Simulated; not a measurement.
Geometry optimisation, DFT PBE, scalar-relativistic, plane waves, PAW.

Input:

```yaml
crystal:
  lattice:
    - [7.800875, 0.0, 0.0]
    - [0.0, 5.516052, 0.0]
    - [0.0, 0.0, 20.850657]
  atoms:
    - { symbol: Ca, position: [0.0, 0.0, 0.0479601] }
    - { symbol: F, position: [0.0, 0.25, 0.1414929] }
    - { symbol: F, position: [0.25, 0.25, 0.0479601] }
    - { symbol: Ca, position: [0.75, 0.5, 0.1414929] }
    - { symbol: F, position: [0.25, 0.75, 0.0479601] }
    - { symbol: F, position: [0.0, 0.75, 0.1414929] }
    - { symbol: Ca, position: [0.25, 0.5, 0.1414929] }
    - { symbol: F, position: [0.75, 0.75, 0.0479601] }
    - { symbol: F, position: [0.5, 0.75, 0.1414929] }
    - { symbol: Ca, position: [0.5, 0.0, 0.0479601] }
    - { symbol: F, position: [0.5, 0.25, 0.1414929] }
    - { symbol: F, position: [0.75, 0.25, 0.0479601] }
    - { symbol: Ca, position: [0.5, 0.0, 0.2350256] }
    - { symbol: F, position: [0.5, 0.25, 0.3285583] }
    - { symbol: F, position: [0.75, 0.25, 0.2350256] }
    - { symbol: Ca, position: [0.25, 0.5, 0.3285583] }
    - { symbol: F, position: [0.75, 0.75, 0.2350256] }
    - { symbol: F, position: [0.5, 0.75, 0.3285583] }
    - { symbol: Ca, position: [0.75, 0.5, 0.3285583] }
    - { symbol: F, position: [0.25, 0.75, 0.2350256] }
    - { symbol: F, position: [0.0, 0.75, 0.3285583] }
    - { symbol: Ca, position: [0.0, 0.0, 0.2350256] }
    - { symbol: F, position: [0.0, 0.25, 0.3285583] }
    - { symbol: F, position: [0.25, 0.25, 0.2350256] }
    - { symbol: Ge, position: [0.7582402, 0.741939, 0.523756] }
    - { symbol: H, position: [0.8096382, 0.9931983, 0.4993208] }
    - { symbol: H, position: [0.578829, 0.679341, 0.4993208] }
    - { symbol: H, position: [0.886308, 0.5535443, 0.4993208] }
    - { symbol: H, position: [0.7582402, 0.741939, 0.597135] }
basis:
  ecutwfc: 420.0
kpoints:
  mp_grid: { grid: [2, 3, 1] }
hamiltonian:
  xc: pbe
  pseudopotentials: { kind: paw, paw: { folder: soft_1 } }
scf:
  occupations: { method: fermi_dirac, width: 0.02 }
  lower_state_search: "off"
relax:
  f_tol: 0.03
  max_steps: 60
  adjacent_minimum: "off"
  constraints: [{ sites: [0, 2, 4, 7, 9, 11] }]
output:
  write_density: true
  write_potential: true
  elf: true
  volumetric_format: npy
```

Command:

```bash
$ dft run input.yaml --threads 4 --pin off --max-ram 10240MiB --backend cpu --events-out ev --progress --plain --runs-dir out
```

Task: Where does it end, and by what steps?

Result: The forces met the threshold. The force dipped under the threshold on the way, but the program's further checks kept it going. Limits of this set-up: slab without dipole correction, no dispersion correction for a molecule that may bind weakly. After 23 steps the energy has fallen by 0.519 eV; H28 moved furthest, 1.77 Å.

```
step  energy less start (eV)  largest force component (eV/Å)  accepted
   0                  0.0000                           1.322       yes
   1                 -0.3619                           0.432       yes
   2                 -0.4410                           0.196       yes
   3                 -0.4582                           0.024       yes
   4                 -0.4582                           0.024       yes
   5                 -0.4594                           0.009       yes
   6                 -0.4618                           0.033       yes
   7                 -0.4659                           0.034       yes
   8                 -0.4703                           0.072       yes
   9                 -0.4740                           0.097       yes
  10                 -0.4775                           0.111       yes
  11                 -0.4810                           0.129       yes
  12                 -0.4849                           0.143       yes
  13                 -0.4886                           0.179       yes
  14                 -0.4925                           0.142       yes
  15                 -0.4985                           0.070       yes
  16                 -0.5034                           0.085       yes
  17                 -0.5074                           0.128       yes
  18                 -0.5106                           0.138       yes
  19                 -0.5136                           0.180       yes
  20                 -0.5166                           0.114       yes
  21                 -0.5189                           0.064       yes
  22                 -0.5192                           0.020       yes
  23                 -0.5192                           0.020       yes
```

```xyz
29
Lattice="7.8009 0.0000 0.0000 0.0000 5.5161 0.0000 0.0000 0.0000 20.8507" Properties=species:S:1:pos:R:3
Ca 0.000 0.000 1.000
F 0.001 1.362 2.885
F 1.950 1.379 1.000
Ca 5.852 2.757 2.822
F 1.950 4.137 1.000
F 0.000 4.153 2.888
Ca 1.952 2.758 2.820
F 5.851 4.137 1.000
F 3.903 4.154 2.884
Ca 3.900 0.000 1.000
F 3.902 1.362 2.887
F 5.851 1.379 1.000
Ca 3.903 0.000 4.928
F 3.899 1.455 6.781
F 5.855 1.368 4.813
Ca 1.950 2.756 6.588
F 5.848 4.143 4.817
F 3.899 4.072 6.804
Ca 5.860 2.754 6.601
F 1.959 4.144 4.809
F 0.010 4.063 6.780
Ca 0.002 -0.002 4.929
F 0.007 1.449 6.787
F 1.950 1.369 4.807
Ge 5.007 4.486 9.893
H 5.411 5.698 9.059
H 3.484 4.353 9.982
H 5.577 3.196 9.266
H 5.591 4.587 11.314
```

Run time: 3.5 min on 4 threads of Intel(R) Xeon(R) Platinum 8488C (Sapphire Rapids), on a shared host, peak memory 2.6 GiB.
